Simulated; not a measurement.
# C4H12N2OW: single points with varied inputs, part 2 of 2

Gaussian basis; the settings change from run to run. Earlier steps stand in the parts before.

### 6 RPBE/def2-TZVPP

Options: a point charge of 2.00 e beside it.

The input, in.yaml:

```yaml
crystal:
  periodic: [false, false, false]
  atoms:
    - {symbol: C, position_ang: [1.869230, -2.542996, -0.532689]}
    - {symbol: N, position_ang: [1.113613, -1.341672, -0.491995]}
    - {symbol: W, position_ang: [0.815289, 0.325746, -0.020835]}
    - {symbol: C, position_ang: [0.866431, 1.416440, -1.851669]}
    - {symbol: O, position_ang: [2.028121, 1.003005, 0.990893]}
    - {symbol: N, position_ang: [-0.980713, 0.477237, 0.702201]}
    - {symbol: C, position_ang: [-1.312879, 1.585204, 1.577546]}
    - {symbol: C, position_ang: [-2.042298, -0.500497, 0.612754]}
    - {symbol: H, position_ang: [2.802307, -2.468576, 0.036966]}
    - {symbol: H, position_ang: [2.120093, -2.796826, -1.568372]}
    - {symbol: H, position_ang: [1.285030, -3.375983, -0.125939]}
    - {symbol: H, position_ang: [1.854090, 1.341805, -2.314040]}
    - {symbol: H, position_ang: [0.655733, 2.474567, -1.666831]}
    - {symbol: H, position_ang: [0.128549, 1.025728, -2.556714]}
    - {symbol: H, position_ang: [-0.478645, 2.284565, 1.659048]}
    - {symbol: H, position_ang: [-1.556613, 1.228472, 2.586173]}
    - {symbol: H, position_ang: [-2.181086, 2.132677, 1.191220]}
    - {symbol: H, position_ang: [-2.946509, -0.046660, 0.188517]}
    - {symbol: H, position_ang: [-2.299135, -0.890641, 1.606415]}
    - {symbol: H, position_ang: [-1.740609, -1.331603, -0.022630]}
basis:
  gaussian: {orbitals: def2-TZVPP, point_charges: [{charge: 2.00, position_ang: [7.186, 0.990, -0.509]}]}
hamiltonian: {xc: {name: RPBE}}
```

Started as:

```
$ dft run in.yaml --threads 4 --pin off --events-out ev --progress --plain --max-ram 66560MiB --backend cuda --devices 0, --max-vram 37GiB
```

Output:

```text
Functional definition: RPBE
  name "RPBE"
  cite "Hammer, Hansen & Nørskov, Phys. Rev. B 59, 7413 (1999) doi:10.1103/PhysRevB.59.7413"
  cite "Perdew, Burke & Ernzerhof, Phys. Rev. Lett. 77, 3865 (1996) doi:10.1103/PhysRevLett.77.3865"
  parameter kappa = 0.804
  parameter beta = 0.06672455060314922
  exchange = rpbe_x(kappa = kappa, mu = beta*pi^2/3)
  correlation = pbe_c(beta = beta)
2224 factors; their error is unknown
mean field evaluation 1: about -11167.6298 eV, gradient 1.4e2 eV
mean field evaluation 2: about -10932.5682 eV, gradient 3.4e2 eV
mean field evaluation 4: about -11201.3971 eV, gradient 5.4e1 eV
mean field evaluation 8: about -11206.9245 eV, gradient 4.4e0 eV
mean field evaluation 16: about -11206.9089 eV, gradient 6.5e-2 eV
mean field -11206.90893612 eV, -411.8463070866 hartree, gradient 5.0e-5 eV, S^2 0.000000; 0 other end points of the search recorded, 0 dependent functions left out
reference -11206.90899901 eV, -411.8463093980 hartree; 36, 36 occupied and 405, 405 virtual orbitals, 2224 factors
Total energy: -11206.90899901 eV, -411.8463093980 hartree
```

Wall time 4.1 s (1 × H100 (card shared with other runs) with 4 threads of AMD EPYC 7R13, shared host).

### 7 SPW92/def2-mTZVPP

Changes to in.yaml since step 6:

```diff
@@ -24,3 +24,4 @@
 basis:
-  gaussian: {orbitals: def2-TZVPP, point_charges: [{charge: 2.00, position_ang: [7.186, 0.990, -0.509]}]}
-hamiltonian: {xc: {name: RPBE}}
+  gaussian: {orbitals: def2-mTZVPP}
+hamiltonian: {xc: {name: SPW92}}
+output: {forces: true}
```

Started as:

```
$ dft run in.yaml --threads 4 --pin off --events-out ev --progress --plain --max-ram 66560MiB --backend cpu
```

Output, cut to the lines that bear on the results:

```text
Functional definition: SPW92
  name "SPW92"
  cite "Dirac, Proc. Camb. Phil. Soc. 26, 376 (1930) doi:10.1017/S0305004100016108"
  cite "Slater, Phys. Rev. 81, 385 (1951) doi:10.1103/PhysRev.81.385"
  cite "Perdew & Wang, Phys. Rev. B 45, 13244 (1992) doi:10.1103/PhysRevB.45.13244"
[...]
2233 factors; their error is unknown
[...]
mean field -11119.93057592 eV, -408.6499113055 hartree, gradient 5.0e-5 eV, S^2 0.000000; 0 other end points of the search recorded, 0 dependent functions left out
[...]
reference -11119.93062539 eV, -408.6499131234 hartree; 36, 36 occupied and 208, 208 virtual orbitals, 2233 factors
Total energy: -11119.93062539 eV, -408.6499131234 hartree
Atom 0 at     1.869230    -2.542996    -0.532689 Å, force    -0.306465     0.587018     0.062421 eV/Å
Atom 1 at     1.113613    -1.341672    -0.491995 Å, force     0.223236    -1.023473    -0.279871 eV/Å
[...]
Atom 10 at     1.285030    -3.375983    -0.125939 Å, force    -0.185333    -0.262884     0.122121 eV/Å
Atom 11 at     1.854090     1.341805    -2.314040 Å, force     0.300559    -0.026440    -0.142878 eV/Å
Atom 12 at     0.655733     2.474567    -1.666831 Å, force    -0.056605     0.303451     0.064873 eV/Å
Atom 13 at     0.128549     1.025728    -2.556714 Å, force    -0.214822    -0.130597    -0.205114 eV/Å
Atom 14 at    -0.478645     2.284565     1.659048 Å, force     0.311474     0.218947     0.007126 eV/Å
Atom 15 at    -1.556613     1.228472     2.586173 Å, force    -0.084817    -0.145319     0.324629 eV/Å
Atom 16 at    -2.181086     2.132677     1.191220 Å, force    -0.282839     0.156803    -0.140314 eV/Å
Atom 17 at    -2.946509    -0.046660     0.188517 Å, force    -0.278812     0.164462    -0.130253 eV/Å
Atom 18 at    -2.299135    -0.890641     1.606415 Å, force    -0.076600    -0.104893     0.336937 eV/Å
Atom 19 at    -1.740609    -1.331603    -0.022630 Å, force     0.145048    -0.279720    -0.231493 eV/Å
Dipole moment:    -0.651918    -0.238583    -0.038825 e Å
```

Wall time 2.5 s (4 threads of AMD EPYC 7R13, shared host).

Largest force 1.084 eV/Å, dipole 3.34 D.

### 8 wPBEh/def2-TZVP

Changes to in.yaml since step 7:

```diff
@@ -24,4 +24,3 @@
 basis:
-  gaussian: {orbitals: def2-mTZVPP}
-hamiltonian: {xc: {name: SPW92}}
-output: {forces: true}
+  gaussian: {orbitals: def2-TZVP}
+hamiltonian: {xc: {name: wPBEh}}
```

Started as:

```
$ dft run in.yaml --threads 4 --pin off --events-out ev --progress --plain --max-ram 66560MiB --backend cuda --devices 0, --max-vram 37GiB
```

Output, cut to the lines that bear on the results:

```text
Functional definition: wPBEh
  name "wPBEh"
  cite "Heyd, Scuseria & Ernzerhof, J. Chem. Phys. 118, 8207 (2003) doi:10.1063/1.1564060"
  cite "Krukau, Vydrov, Izmaylov & Scuseria, J. Chem. Phys. 125, 224106 (2006) doi:10.1063/1.2404663"
  cite "Heyd & Scuseria, J. Chem. Phys. 120, 7274 (2004) doi:10.1063/1.1668634"
  cite "Ernzerhof & Perdew, J. Chem. Phys. 109, 3313 (1998) doi:10.1063/1.476928"
  cite "Perdew, Burke & Ernzerhof, Phys. Rev. Lett. 77, 3865 (1996) doi:10.1103/PhysRevLett.77.3865"
  parent pbe
[...]
2109 factors; their error is unknown
159 factors; integrals over basis functions are off by at most 2.7e-7 eV
[...]
mean field -11192.83770981 eV, -411.3291990576 hartree, gradient 4.7e-5 eV, S^2 0.000000; 0 other end points of the search recorded, 0 dependent functions left out
reference -11192.83776823 eV, -411.3292012046 hartree; 36, 36 occupied and 293, 293 virtual orbitals, 2109 factors
Total energy: -11192.83776823 eV, -411.3292012046 hartree
```

Wall time 6.5 s (1 × H100 (card shared with other runs) with 4 threads of AMD EPYC 7R13, shared host).

### 9 wB97X/x2c-TZVPPall

Options: high accuracy.

Changes to in.yaml since step 8:

```diff
@@ -24,3 +24,4 @@
 basis:
-  gaussian: {orbitals: def2-TZVP}
-hamiltonian: {xc: {name: wPBEh}}
+  gaussian: {orbitals: x2c-TZVPPall}
+hamiltonian: {xc: {name: wB97X}}
+accuracy: high
```

The command is unchanged.

Output, cut to the lines that bear on the results:

```text
Functional definition: wB97X
  name "wB97X"
  cite "Chai & Head-Gordon, J. Chem. Phys. 128, 084106 (2008) doi:10.1063/1.2834918"
  cite "Becke, J. Chem. Phys. 107, 8554 (1997) doi:10.1063/1.475007"
[...]
  # The coefficients of nought are those of the uniform gas.
[...]
      + exact_x_lr(omega)
[...]
      + integral(e_c_pw_opposite_spin*poly(b97_u_opposite, 1, cos1, cos2, cos3, cos4))
8701 factors; integrals over basis functions are off by at most 1.3e-7 eV
836 factors; integrals over basis functions are off by at most 6.9e-9 eV
[...]
mean field -448748.05476394 eV, -16491.1868402186 hartree, gradient 8.8e-8 eV, S^2 0.000000; 0 other end points of the search recorded, 0 dependent functions left out
reference -448748.05475783 eV, -16491.1868399939 hartree; 66, 66 occupied and 416, 416 virtual orbitals, 8701 factors
Total energy: -448748.05475783 eV, -16491.1868399939 hartree
Relativity: scalar
```

It took 29 s on 1 × H100 (card shared with other runs) with 4 threads of AMD EPYC 7R13, shared host; peak host memory 2.5 GiB.

### 10 PBE0-DH/def2-SVPD

This run has a grid of angular degree 47.

Changes to in.yaml since step 9:

```diff
@@ -24,4 +24,3 @@
 basis:
-  gaussian: {orbitals: x2c-TZVPPall}
-hamiltonian: {xc: {name: wB97X}}
-accuracy: high
+  gaussian: {orbitals: def2-SVPD, final_grid: {core_spheres: 20, valence_spheres: 16, degree: 47}}
+hamiltonian: {xc: {name: PBE0-DH}}
```

The command is unchanged.

Output, cut to the lines that bear on the results:

```text
Functional definition: PBE0-DH
  name "PBE0-DH"
  cite "Brémond & Adamo, J. Chem. Phys. 135, 024106 (2011) doi:10.1063/1.3604569"
  cite "Perdew, Burke & Ernzerhof, Phys. Rev. Lett. 77, 3865 (1996) doi:10.1103/PhysRevLett.77.3865"
[...]
2688 factors; integrals over basis functions are off by at most 1.2e-3 eV
[...]
mean field -11172.33928620 eV, -410.5758958843 hartree, gradient 2.2e-6 eV, S^2 0.000000; 0 other end points of the search recorded, 0 dependent functions left out
7 core orbitals not correlated: weight in the atoms' cores, before any rotation towards them, 1.000 or more for the frozen orbitals, at most 0.000 for the correlated occupied ones
reference -11172.33931811 eV, -410.5758970569 hartree; 29, 29 occupied and 238, 238 virtual orbitals, 2688 factors
second order -54.77844658 eV of doubles, -0.00000000 eV of singles
Total energy: -11179.18662393 eV, -410.8275309046 hartree
```

Run time: 7.5 s. Hardware: 1 × H100 (card shared with other runs) with 4 threads of AMD EPYC 7R13, shared host; peak host memory 1.6 GiB.

### 11 The runs in one table

| level | charge | multiplicity | geometry | functions | energy (eV) | time |
| --- | --- | --- | --- | --- | --- | --- |
| wB97X/def2-TZVPP | -1 | 2 | relaxed | 441 | -11200.656 | 23 s |
| wB97X/def2-SVPD | -1 | 2 | scaled, point charge | 274 | -11194.608 | 55 s |
| revPBE/def2-mTZVPP | 0 | 1 | relaxed | 244 | -11201.682 | 19 s |
| r2SCAN0/def2-mTZVPP | 0 | 1 | shaken | 244 | -11180.845 | 7 s |
| RPBE/def2-TZVPP | 0 | 1 | relaxed, point charge | 441 | -11206.909 | 4.1 s |
| SPW92/def2-mTZVPP | 0 | 1 | relaxed | 244 | -11119.931 | 2.5 s |
| wPBEh/def2-TZVP | 0 | 1 | relaxed | 329 | -11192.838 | 6.5 s |
| wB97X/x2c-TZVPPall | 0 | 1 | relaxed | 482 | -448748.055 | 29 s |
| PBE0-DH/def2-SVPD | 0 | 1 | relaxed | 274 | -11179.187 | 7.5 s |

### 12 What came out

What follows sums up all 2 parts.

| quantity | value |
| --- | --- |
| runs | 9 |
| quickest | SPW92/def2-mTZVPP, 2.5 s |
| slowest | wB97X/def2-SVPD, 55 s |
| spread of total energies, same state and geometry | 437628.1 eV |

In words: Run time spans a factor of 22, from SPW92/def2-mTZVPP to wB97X/def2-SVPD. The jobs differ in tasks and options as well as level. Total energies at one charge and spin differ by 437628 eV between levels, so only differences within one level mean anything. Some of these runs are scalar-relativistic and others not, which shifts the totals of all-electron atoms past neon by several eV an atom and more; core potentials, where a basis has them, take the core out of the total altogether. At the PBE0-D4/def2-TZVP geometry and in the same state, the sound runs without point charges leave forces up to 1.08 eV/Å (SPW92/def2-mTZVPP).
